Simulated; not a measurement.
**Y3RhAu: from a guess to a relaxed structure**

Where does this trial cell of Y3RhAu go when cell and atoms are let free?

Computed with an electronic-structure code (DFT PBE, scalar-relativistic, plane waves, PAW, unless a step's input says otherwise).

**1. The system as given**

The structure is cubic, space group Pm-3m (No. 221). The conventional cell has a = 5.114 Å, b = 5.114 Å, c = 5.114 Å, α = 90.00°, β = 90.00°, γ = 90.00°. Around Y (site symmetry 4/mmm) lie 2 Au at 2.56 Å. Rh (site symmetry m-3m) has 12 Y at 3.62 Å as nearest neighbours. Au (site symmetry m-3m) is surrounded by 6 Y at 2.56 Å.

Structure file:

```cif
data_structure
_symmetry_space_group_name_H-M 'Pm-3m'
_symmetry_Int_Tables_number 221
_cell_length_a 5.1138
_cell_length_b 5.1138
_cell_length_c 5.1138
_cell_angle_alpha 90.000
_cell_angle_beta 90.000
_cell_angle_gamma 90.000
_cell_volume 133.73
loop_
_atom_site_label
_atom_site_type_symbol
_atom_site_symmetry_multiplicity
_atom_site_Wyckoff_symbol
_atom_site_fract_x
_atom_site_fract_y
_atom_site_fract_z
_atom_site_occupancy
Y1 Y 3 c 0.00000 0.50000 0.50000 1
Rh1 Rh 1 a 0.00000 0.00000 0.00000 1
Au1 Au 1 b 0.50000 0.50000 0.50000 1
```

Recipe of the guess: species swapped into a database cell of Ca3SbP (Pm-3m, No. 221), with Y on the Ca sites, Rh on the Sb sites and Au on the P sites. Its size is a rough estimate.

**2. A first look at the guess**

input.yaml

```yaml
crystal:
  lattice:
    - [5.11380836, 0.0, 0.0]
    - [0.0, 5.11380836, 0.0]
    - [0.0, 0.0, 5.11380836]
  atoms:
    - { symbol: "Y", position: [0.0, 0.5, 0.5] }
    - { symbol: "Y", position: [0.5, 0.0, 0.5] }
    - { symbol: "Y", position: [0.5, 0.5, 0.0] }
    - { symbol: Rh, position: [0.0, 0.0, 0.0] }
    - { symbol: Au, position: [0.5, 0.5, 0.5] }
basis:
  ecutwfc: 420
kpoints:
  mp_grid: { grid: [4, 4, 4] }
hamiltonian:
  xc: pbe
scf:
  occupations: { method: gaussian, width: 0.1 }
  lower_state_search: "off"
output:
  forces: true
  stress: true
  eigenvalues: true
```

On the command line:

```sh
$ dft run input.yaml --threads 1 --pin off --max-ram 2048MiB --backend cpu --events-out ev --progress --plain --runs-dir out
```

What it wrote, shortened:

```text
Warning: RAYON_NUM_THREADS=1 ignored (pool sized by the plan → 1); use --threads N
[...]
Pseudopotentials: kind: paw
Pseudopotential: Y, paw, valence charge 11, recommended cutoff 420 eV (normal), Y.paw
Pseudopotential: Rh, paw, valence charge 17, recommended cutoff 420 eV (normal), Rh.paw
Pseudopotential: Au, paw, valence charge 19, recommended cutoff 420 eV (normal), Au.paw
Functional definition: PBE
[...]
Crystal: 5 atoms, lattice volume = 133.731 Å³
Basis set: ecut = 420 eV, 2601 PW (Γ), exchange–correlation on 72×72×72 points (8 copies of the dense FFT grid, shifted against one another)
Bands: 42, of which v1, the nominal top of the filled ones, is band 35 counted from 1 (34 counted from 0)
Symmetry: 48 space group operations
Space group: Pm-3m (ITA 221), of the structure as read, at distance tolerance 5.1e-5 Å
k-points: 10 of 64
[...]
SCF iter   1: F=—  HF=-31096.435207 eV  |F-HF|=—  |Δ(HF+E_count)|=         —  Δρ=7.70e-3  dr2=3.06e-1  ethr=1.77e-3  ⟨swp⟩=5.5  Hψ=1438  notcnv=0
[...]
SCF iter   8: F=-31096.376322 eV  HF=-31096.376322 eV  |F-HF|=1.60e-8  |Δ(HF+E_count)|=   3.52e-8  Δρ=3.42e-6  dr2=2.52e-8  ethr=1.45e-10  ⟨swp⟩=9.1  Hψ=1527  notcnv=0
[...]
SCF converged after 8 iterations
Free energy (F): -31096.376322 eV
[...]
E sigma→0 (E₀):  -31096.362537 eV
Entropy (-TS):   -0.027571 eV (-5.514 meV/atom)
Fermi energy:    11.781471 eV
[...]
--- Forces (eV/Å), atoms counted from 1 ---
  atom   1  Y      0.00000000    -0.00000000    -0.00000000
  atom   2  Y      0.00000000    -0.00000000     0.00000000
  atom   3  Y      0.00000000     0.00000000     0.00000000
  atom   4  Rh    -0.00000000     0.00000000     0.00000000
  atom   5  Au     0.00000000    -0.00000000     0.00000000
[...]
--- Stress (GPa, compression-positive) ---
       12.594661       0.000000       0.000000
        0.000000      12.594661       0.000000
        0.000000      -0.000000      12.594661
  P = ⅓ Tr σ = 12.5947 GPa (125.947 kbar)
--- Band table (eV; the first three rows and the last of 10) ---
[...]
```

Wall time 2.9 s (1 thread of Intel Xeon Platinum 8375C at 2.90GHz (Ice Lake), shared host); peak memory 0.47 GiB.

From the probe: pressure 12.6 GPa, largest force 0.00 eV/Å, gap on this mesh none (metal). A guess like this is first relaxed loosely on the coarse mesh.

**3. A loose first relaxation**

Changes to input.yaml since step 2:

```diff
@@ -24 +24,6 @@
   eigenvalues: true
+relax:
+  adjacent_minimum: "off"
+  f_tol: 0.04
+  max_steps: 70
+  cell: { stress_tol: 0.4 }
```

On the command line:

```sh
$ dft run input.yaml --threads 1 --pin off --max-ram 2048MiB --backend cpu --events-out ev --progress --plain --runs-dir out
```

What it wrote:

```text
Warning: RAYON_NUM_THREADS=1 ignored (pool sized by the plan → 1); use --threads N
Engine: dft, x86_64-unknown-linux-gnu
[... 5 set-up lines as earlier in the session ...]
  parameter kappa = 0.804
  parameter beta = 0.06672455060314922
  exchange = pbe_x(kappa = kappa, mu = beta*pi^2/3)
  correlation = pbe_c(beta = beta)
Crystal: 5 atoms, lattice volume = 133.731 Å³
Basis set: ecut = 420 eV, 2601 PW (Γ), exchange–correlation on 72×72×72 points (8 copies of the dense FFT grid, shifted against one another)
Bands: 42, of which v1, the nominal top of the filled ones, is band 35 counted from 1 (34 counted from 0)
[... 2 set-up lines as earlier in the session ...]
k-points: 10 of 64
Non-local potential: Y, projectors of the file, l = 0: 3, l = 1: 2, l = 2: 2, l = 3: 1
Non-local potential: Rh, projectors of the file, l = 0: 3, l = 1: 2, l = 2: 2, l = 3: 1
Non-local potential: Au, projectors of the file, l = 0: 3, l = 1: 2, l = 2: 2, l = 3: 1
PAW form: soft (Blöchl's): semilocal exchange-correlation on the pseudo side does not see the compensation charge
PAW one-centre angular grid: Y, 590 points (default); XC on 64 Gauss nodes
PAW one-centre angular grid: Rh, 590 points (default); XC on 64 Gauss nodes
PAW one-centre angular grid: Au, 590 points (default); XC on 64 Gauss nodes
Initial density: superposition of atomic densities (neutral atoms: chi_scale 0, normalization atom), corrected by the library's trained network
Initial wavefunctions: pseudopotential atomic-orbital guess
Functional: x = pbe(κ = 0.804, μ = 0.2195149727645171), c = pbe(β = 0.06672455060314922)
SCF iter   1: F=—  HF=-31096.435207 eV  |F-HF|=—  |Δ(HF+E_count)|=         —  Δρ=7.70e-3  dr2=3.06e-1  ethr=1.77e-3  ⟨swp⟩=5.5  Hψ=1438  notcnv=0
preconditioner: auto → Kerker (q_TF=auto, 2.443 Å⁻¹)  [metal: Δε(μ)=0.078 eV  Ē_g=5.013 eV  σ=0.100 eV  W_gap=0.42  n_scr=26 (ndim 8)  ℏωp=17.3 eV  f_vac=0.000  D(μ)=5.77/eV (n_scr^D=56)]
SCF iter   2: F=—  HF=-31096.404504 eV  |F-HF|=—  |Δ(HF+E_count)|=   3.07e-2  Δρ=5.13e-3  dr2=1.52e-1  ethr=4.43e-4  ⟨swp⟩=1.1  Hψ=501  notcnv=0
SCF iter   3: F=—  HF=-31096.376122 eV  |F-HF|=—  |Δ(HF+E_count)|=   2.84e-2  Δρ=1.06e-3  dr2=2.01e-3  ethr=2.21e-4  ⟨swp⟩=2.1  Hψ=495  notcnv=0
SCF iter   4: F=—  HF=-31096.376351 eV  |F-HF|=—  |Δ(HF+E_count)|=   2.29e-4  Δρ=4.07e-4  dr2=3.16e-4  ethr=2.91e-6  ⟨swp⟩=1.9  Hψ=577  notcnv=0  defer=8
SCF iter   5: F=—  HF=-31096.376354 eV  |F-HF|=—  |Δ(HF+E_count)|=   3.04e-6  Δρ=1.36e-4  dr2=6.17e-5  ethr=4.58e-7  ⟨swp⟩=1.7  Hψ=646  notcnv=0  defer=8
SCF iter   6: F=—  HF=-31096.376322 eV  |F-HF|=—  |Δ(HF+E_count)|=   3.20e-5  Δρ=4.50e-5  dr2=6.07e-6  ethr=8.94e-8  ⟨swp⟩=2.0  Hψ=494  notcnv=0  defer=8
SCF iter   7: F=—  HF=-31096.376322 eV  |F-HF|=—  |Δ(HF+E_count)|=   2.54e-7  Δρ=9.15e-6  dr2=1.41e-7  ethr=8.80e-9  ⟨swp⟩=2.0  Hψ=471  notcnv=0  defer=8
SCF iter   8: F=-31096.376322 eV  HF=-31096.376322 eV  |F-HF|=1.60e-8  |Δ(HF+E_count)|=   3.52e-8  Δρ=3.42e-6  dr2=2.52e-8  ethr=1.45e-10  ⟨swp⟩=9.1  Hψ=1527  notcnv=0
SCF 1 converged in 8 iterations: F = -31096.376322 eV  dr2 = 2.52e-8
relax step   1: F+E_penalty+E_count = -31096.37632220 eV  Δ(F+E_penalty+E_count) = +0.000e0 eV  max|allowed force component| = 7.210e-29 eV/Å  Δτ_max = 0.0000 Å  P = +12.595 GPa  Ω = 133.731 Å³  (8 SCF iters, dr2 threshold 1.00e-7 eV, accepted)
Crystal: 5 atoms, lattice volume = 154.259 Å³
Basis set: ecut = 420 eV, 2969 PW (Γ), exchange–correlation on 72×72×72 points (8 copies of the dense FFT grid, shifted against one another)
Initial density: handed on by an earlier stage of this run
Initial wavefunctions: those handed on with the density
SCF iter   1: F=—  HF=-31097.556924 eV  |F-HF|=—  |Δ(HF+E_count)|=         —  Δρ=3.11e-2  dr2=3.30e0  ethr=3.10e-3  ⟨swp⟩=8.3  Hψ=1658  notcnv=0
preconditioner: auto → Resta (q_TF=auto, 2.386 Å⁻¹)  ε∞=12.1  [insulator: Δε(μ)=0.219 eV  Ē_g=4.841 eV  σ=0.100 eV  W_gap=0.54  n_scr=32 (ndim 8)  ℏωp=16.1 eV  f_vac=0.000  D(μ)=6.62/eV (n_scr^D=56)  ε∞_Penn≈12.1]
SCF iter   2: F=—  HF=-31097.217708 eV  |F-HF|=—  |Δ(HF+E_count)|=   3.39e-1  Δρ=9.45e-3  dr2=3.39e-1  ethr=3.10e-3  ⟨swp⟩=1.7  Hψ=522  notcnv=0  defer=7
SCF iter   3: F=—  HF=-31097.172218 eV  |F-HF|=—  |Δ(HF+E_count)|=   4.55e-2  Δρ=3.14e-3  dr2=1.48e-2  ethr=4.91e-4  ⟨swp⟩=2.0  Hψ=588  notcnv=0  defer=11
SCF iter   4: F=—  HF=-31097.170037 eV  |F-HF|=—  |Δ(HF+E_count)|=   2.18e-3  Δρ=1.41e-3  dr2=7.23e-3  ethr=2.15e-5  ⟨swp⟩=2.0  Hψ=786  notcnv=0  defer=12
SCF iter   5: F=—  HF=-31097.169375 eV  |F-HF|=—  |Δ(HF+E_count)|=   6.62e-4  Δρ=1.51e-4  dr2=5.04e-5  ethr=1.05e-5  ⟨swp⟩=1.8  Hψ=481  notcnv=0  defer=11
SCF iter   6: F=—  HF=-31097.169322 eV  |F-HF|=—  |Δ(HF+E_count)|=   5.31e-5  Δρ=6.74e-5  dr2=9.42e-6  ethr=7.31e-8  ⟨swp⟩=2.0  Hψ=565  notcnv=0  defer=12
SCF iter   7: F=—  HF=-31097.169321 eV  |F-HF|=—  |Δ(HF+E_count)|=   8.61e-7  Δρ=2.28e-5  dr2=1.65e-6  ethr=1.37e-8  ⟨swp⟩=2.1  Hψ=662  notcnv=0  defer=12
SCF iter   8: F=-31097.169321 eV  HF=-31097.169321 eV  |F-HF|=4.21e-7  |Δ(HF+E_count)|=   2.25e-8  Δρ=1.27e-5  dr2=4.91e-7  ethr=7.25e-10  ⟨swp⟩=8.9  Hψ=1588  notcnv=0
SCF 2 converged in 8 iterations: F = -31097.169321 eV  dr2 = 4.91e-7
relax step   2: F+E_penalty+E_count = -31097.16932064 eV  Δ(F+E_penalty+E_count) = -7.930e-1 eV  max|allowed force component| = 1.584e-29 eV/Å  Δτ_max = 0.0000 Å  P = +1.114 GPa  Ω = 154.259 Å³  energy of the carried Pulay correction = -2.732e-3 eV  (8 SCF iters, dr2 threshold 5.00e-7 eV, accepted)
Crystal: 5 atoms, lattice volume = 156.589 Å³
Basis set: ecut = 420 eV, 3071 PW (Γ), exchange–correlation on 72×72×72 points (8 copies of the dense FFT grid, shifted against one another)
iter 1 solved again at ethr=5.91e-5 eV; its pass at ethr=3.10e-3 eV (dr2=4.08e-2 eV) is discarded
SCF iter   1: F=—  HF=-31097.182939 eV  |F-HF|=—  |Δ(HF+E_count)|=         —  Δρ=3.50e-3  dr2=4.32e-2  ethr=5.91e-5  ⟨swp⟩=1.0  Hψ=1861  notcnv=0
preconditioner: auto → Kerker (q_TF=auto, 2.380 Å⁻¹)  [metal: Δε(μ)=0.043 eV  Ē_g=4.404 eV  σ=0.100 eV  W_gap=0.23  n_scr=32 (ndim 8)  ℏωp=16.0 eV  f_vac=0.000  D(μ)=6.57/eV (n_scr^D=56)]
SCF iter   2: F=—  HF=-31097.179610 eV  |F-HF|=—  |Δ(HF+E_count)|=   3.33e-3  Δρ=1.40e-3  dr2=7.62e-3  ethr=5.91e-5  ⟨swp⟩=1.2  Hψ=422  notcnv=0
SCF iter   3: F=—  HF=-31097.178819 eV  |F-HF|=—  |Δ(HF+E_count)|=   7.91e-4  Δρ=2.52e-4  dr2=1.22e-4  ethr=1.10e-5  ⟨swp⟩=2.0  Hψ=487  notcnv=0
SCF iter   4: F=—  HF=-31097.178737 eV  |F-HF|=—  |Δ(HF+E_count)|=   8.15e-5  Δρ=4.52e-5  dr2=4.06e-6  ethr=1.77e-7  ⟨swp⟩=2.0  Hψ=768  notcnv=0
SCF iter   5: F=—  HF=-31097.178737 eV  |F-HF|=—  |Δ(HF+E_count)|=   1.46e-7  Δρ=1.72e-5  dr2=7.27e-7  ethr=5.89e-9  ⟨swp⟩=2.0  Hψ=737  notcnv=0
SCF iter   6: F=-31097.178737 eV  HF=-31097.178737 eV  |F-HF|=1.80e-8  |Δ(HF+E_count)|=   3.41e-8  Δρ=5.20e-6  dr2=7.34e-8  ethr=7.25e-10  ⟨swp⟩=5.5  Hψ=1492  notcnv=0
SCF 3 converged in 6 iterations: F = -31097.178737 eV  dr2 = 7.34e-8
relax step   3: F+E_penalty+E_count = -31097.17873716 eV  Δ(F+E_penalty+E_count) = -9.417e-3 eV  max|allowed force component| = 7.461e-30 eV/Å  Δτ_max = 0.0000 Å  P = +0.231 GPa  Ω = 156.589 Å³  energy of the carried Pulay correction = -3.017e-3 eV  (6 SCF iters, dr2 threshold 5.00e-7 eV, accepted)
Basis set: ecut = 420 eV, 3071 PW (Γ), exchange–correlation on 80×80×80 points (8 copies of the dense FFT grid, shifted against one another)
Initial wavefunctions: pseudopotential atomic-orbital guess (no wavefunctions were taken with the density)
iter 1 solved again at ethr=5.05e-6 eV; its pass at ethr=3.10e-3 eV (dr2=3.48e-3 eV) is discarded
SCF iter   1: F=—  HF=-31097.171811 eV  |F-HF|=—  |Δ(HF+E_count)|=         —  Δρ=9.10e-4  dr2=5.41e-5  ethr=5.05e-6  ⟨swp⟩=3.1  Hψ=2337  notcnv=0
eigensolver tolerance schedule: the retry pair's looser diagonalisation over-reported the residual by 63.33 of it (diagonalisation noise at 0.12 of the residual, at the tolerance the schedule requests for it); recorded, not acted on — ethr = c·dr2/N_el stays at c = 1.0e-1
preconditioner: auto → Kerker (q_TF=auto, 2.380 Å⁻¹)  [metal: Δε(μ)=0.054 eV  Ē_g=4.366 eV  σ=0.100 eV  W_gap=0.29  n_scr=32 (ndim 8)  ℏωp=16.0 eV  f_vac=0.000  D(μ)=6.50/eV (n_scr^D=56)]
SCF iter   2: F=—  HF=-31097.179184 eV  |F-HF|=—  |Δ(HF+E_count)|=   7.37e-3  Δρ=4.60e-4  dr2=1.10e-5  ethr=7.85e-8  ⟨swp⟩=2.0  Hψ=543  notcnv=0
SCF iter   3: F=—  HF=-31097.181370 eV  |F-HF|=—  |Δ(HF+E_count)|=   2.19e-3  Δρ=1.53e-4  dr2=2.50e-6  ethr=1.59e-8  ⟨swp⟩=2.0  Hψ=462  notcnv=0
SCF iter   4: F=—  HF=-31097.181625 eV  |F-HF|=—  |Δ(HF+E_count)|=   2.54e-4  Δρ=4.49e-6  dr2=6.71e-8  ethr=3.62e-9  ⟨swp⟩=1.5  Hψ=426  notcnv=0
SCF iter   5: F=—  HF=-31097.181625 eV  |F-HF|=—  |Δ(HF+E_count)|=  9.97e-10  Δρ=2.18e-6  dr2=1.63e-8  ethr=9.72e-11  ⟨swp⟩=1.8  Hψ=492  notcnv=0
SCF iter   6: F=-31097.181625 eV  HF=-31097.181625 eV  |F-HF|=6.48e-10  |Δ(HF+E_count)|=  7.35e-10  Δρ=6.77e-7  dr2=1.50e-9  ethr=4.64e-12  ⟨swp⟩=3.2  Hψ=1612  notcnv=0
SCF 4 converged in 6 iterations: F = -31097.181625 eV  dr2 = 1.50e-9
relax step   4: F+E_penalty+E_count = -31097.18162457 eV  Δ(F+E_penalty+E_count) = -2.887e-3 eV  max|allowed force component| = 2.511e-29 eV/Å  Δτ_max = 0.0000 Å  P = +0.247 GPa  Ω = 156.589 Å³  stress off target by 2.47e-1 GPa  SCF on the basis re-selected at this cell (its energy is not comparable with the rows above)  (6 SCF iters)
basis re-selected at this cell: Δ(F+E_penalty+E_count) = -2.887e-3 eV, ΔP = +0.016 GPa vs the last step (what re-selecting the basis moved, of the pressure what is left beyond the Pulay correction that the steps carried, after the strain that the cell walked since its last selection, with what the two solves' SCF thresholds leave and, on support functions, any second-order correction that the steps lacked; it is no measure of the basis error at this ecutwfc). The dense FFT grid was sized anew with the basis: this SCF ran on 40×40×40 points, the steps before it on 36×36×36, so part of this shift can come from that change (see relax.cell in the input reference). This SCF's stress stands 2.47e-1 GPa from its target on what of the cell is left free (relax.cell.stress_tol is 4.00e-1 GPa) and its largest allowed force component is 2.51e-29 eV/Å (relax.f_tol is 4.00e-2 eV/Å): within both
SCF converged after 6 iterations
Free energy (F): -31097.181625 eV
Harris-Foulkes:  -31097.181625 eV  (|F-HF|=6.48e-10)
Internal energy: -31097.149172 eV  (E = F + TS)
E sigma→0 (E₀):  -31097.165398 eV
Entropy (-TS):   -0.032453 eV (-6.491 meV/atom)
Fermi energy:    9.699612 eV
--- Per-component energies (eV) ---
  E_band       = -1096.362921
  E_kinetic    = 2090.103574
  E_local      = -7972.822388  (includes V_loc(G=0)·N_el)
  E_nonlocal   = 577.663333
  E_hartree    = 3074.809041
  E_xc         = -967.212351
  E_vxc        = -1147.058245  (∫ρ·V_xc dr)
  E_paw        = -21769.758603  (= ΣΔE_a)
  E_vpaw       = -793.872395  (= ΣTr[D̂ρ^β])
  E_aug_tail   = 0.002314  (compensation charges beyond the density's cutoff)
  E_ewald      = -6129.934091
  E_smearing   = -0.032453  (= −TS)
  E_closure    = -0.000000  (closes the sum)
  Σ components = -31097.181625   (vs F -31097.181625, Δ=0.00e0)
--- Forces (eV/Å), atoms counted from 1 ---
  atom   1  Y      0.00000000     0.00000000    -0.00000000
  atom   2  Y     -0.00000000    -0.00000000     0.00000000
  atom   3  Y     -0.00000000    -0.00000000     0.00000000
  atom   4  Rh    -0.00000000    -0.00000000    -0.00000000
  atom   5  Au     0.00000000     0.00000000    -0.00000000
  max |Σ_I F_I| component: 2.17e-29 eV/Å
--- Stress (GPa, compression-positive) ---
        0.246788      -0.000000       0.000000
       -0.000000       0.246788       0.000000
        0.000000       0.000000       0.246788
  P = ⅓ Tr σ = 0.2468 GPa (2.468 kbar)
--- Band table (eV; the first three rows and the last of 10) ---
  k-point 0: bands = ["-97.7464", "-67.3305", "-49.1632", "-49.1632", "-49.1632", "-35.2410", "-35.2410", "-35.2410", "-33.6923", "-33.6629", "-33.6629", "-13.7773", "-13.7773", "-13.7773", "-13.6340", "-13.6340", "-13.6340", "-13.5688", "-13.5688", "-13.5688", "2.9910", "2.9910", "3.0102", "3.3044", "3.3044", "3.3044", "6.6880", "8.1193", "8.1193", "8.6801", "8.6801", "8.6801", "10.4877", "10.4877", "10.4877", "10.5132", "10.5132", "11.0668", "11.0668", "11.0668", "12.5099", "12.5099"]
  k-point 1: bands = ["-97.7464", "-67.3305", "-49.1633", "-49.1631", "-49.1631", "-35.2410", "-35.2410", "-35.2410", "-33.6879", "-33.6648", "-33.6629", "-13.7740", "-13.7615", "-13.7615", "-13.6405", "-13.6405", "-13.6352", "-13.6175", "-13.5800", "-13.5800", "2.9945", "3.0302", "3.3110", "3.4061", "3.4061", "3.6303", "6.8807", "8.1397", "8.2974", "8.6775", "8.6775", "8.6963", "9.4495", "10.1706", "10.1706", "10.6365", "10.6721", "10.7545", "10.7545", "11.0639", "12.1886", "12.3118"]
  k-point 2: bands = ["-97.7464", "-67.3305", "-49.1635", "-49.1631", "-49.1631", "-35.2410", "-35.2410", "-35.2410", "-33.6825", "-33.6679", "-33.6629", "-13.7662", "-13.7406", "-13.7406", "-13.6699", "-13.6533", "-13.6533", "-13.6365", "-13.5901", "-13.5901", "2.9978", "3.0609", "3.3177", "3.5146", "3.5146", "4.5547", "6.7457", "8.3458", "8.4932", "8.6366", "8.6366", "8.7132", "9.0065", "9.7809", "10.0255", "10.0255", "10.3716", "10.3716", "11.0611", "11.0747", "11.2891", "11.9382"]
  k-point 9: bands = ["-97.7464", "-67.3305", "-49.1635", "-49.1635", "-49.1635", "-35.2410", "-35.2410", "-35.2410", "-33.6678", "-33.6678", "-33.6678", "-13.9559", "-13.7438", "-13.7438", "-13.7438", "-13.6679", "-13.6679", "-13.5656", "-13.5656", "-13.5656", "3.7235", "3.7235", "3.7235", "4.0025", "4.0025", "5.9946", "7.1693", "7.1693", "7.1693", "7.8591", "8.9905", "8.9905", "9.0842", "9.0842", "9.0842", "10.2718", "10.2718", "10.2718", "10.8236", "10.8236", "10.8236", "11.6796"]
--- Relaxed structure (3 steps of the walk, 3 accepted, 1 SCFs on fresh bases) ---
  F+E_penalty+E_count = -31097.18162457 eV   max|allowed force component| = 2.511e-29 eV/Å   (the final SCF, on the basis selected at the relaxed cell)
  cell:  # Å, volume = 156.5890 Å³
    - [5.389979014111262, -3.0814879110195774e-33, -1.0271626370065256e-33]
    - [-2.8246972517679458e-33, 5.389979014111262, 0.0]
    - [-1.0271626370065256e-33, 0.0, 5.389979014111262]
  atoms:
    - { symbol: Y, position: [-7.061505616772852e-36, 0.5, 0.5] }
    - { symbol: Y, position: [0.5, 1.0984564292741398e-36, 0.5] }
    - { symbol: Y, position: [0.5, 0.5, -2.746141073322302e-37] }
    - { symbol: Rh, position: [1.0788411359017248e-35, -1.2553787763138955e-36, 5.099976278794735e-37] }
    - { symbol: Au, position: [0.5, 0.5, 0.5] }
```

Wall time 13 s (1 thread of Intel Xeon Platinum 8375C at 2.90GHz (Ice Lake), shared host); peak memory 0.48 GiB.

Step by step:

```
step  E - E(step 1) (eV/cell)  largest force component (eV/Å)  pressure (GPa)  volume (Å³)
   1                   0.0000                          0.0000           12.59       133.73
   2                  -0.7930                          0.0000            1.11       154.26
   3                  -0.8024                          0.0000            0.23       156.59
   4                  -0.8053                          0.0000            0.25       156.59
```

Step 1 is the start. Step 4 repeats the geometry before it on a plane-wave basis chosen anew for that cell, so its energy need not be comparable with the rows above.

|  | before | after | change |
| --- | --- | --- | --- |
| a (Å) | 5.114 | 5.390 | +5.4 % |
| b (Å) | 5.114 | 5.390 | +5.4 % |
| c (Å) | 5.114 | 5.390 | +5.4 % |
| volume (Å³/atom) | 26.75 | 31.32 | +17.1 % |
| shortest distance (Å) | 2.557 | 2.695 | +5.4 % |
| space group (0.01 Å) | Pm-3m | Pm-3m | same |

The run keeps the 48 symmetry operations of the start, so it could not have lowered the symmetry.

[end of part 1 of 2]
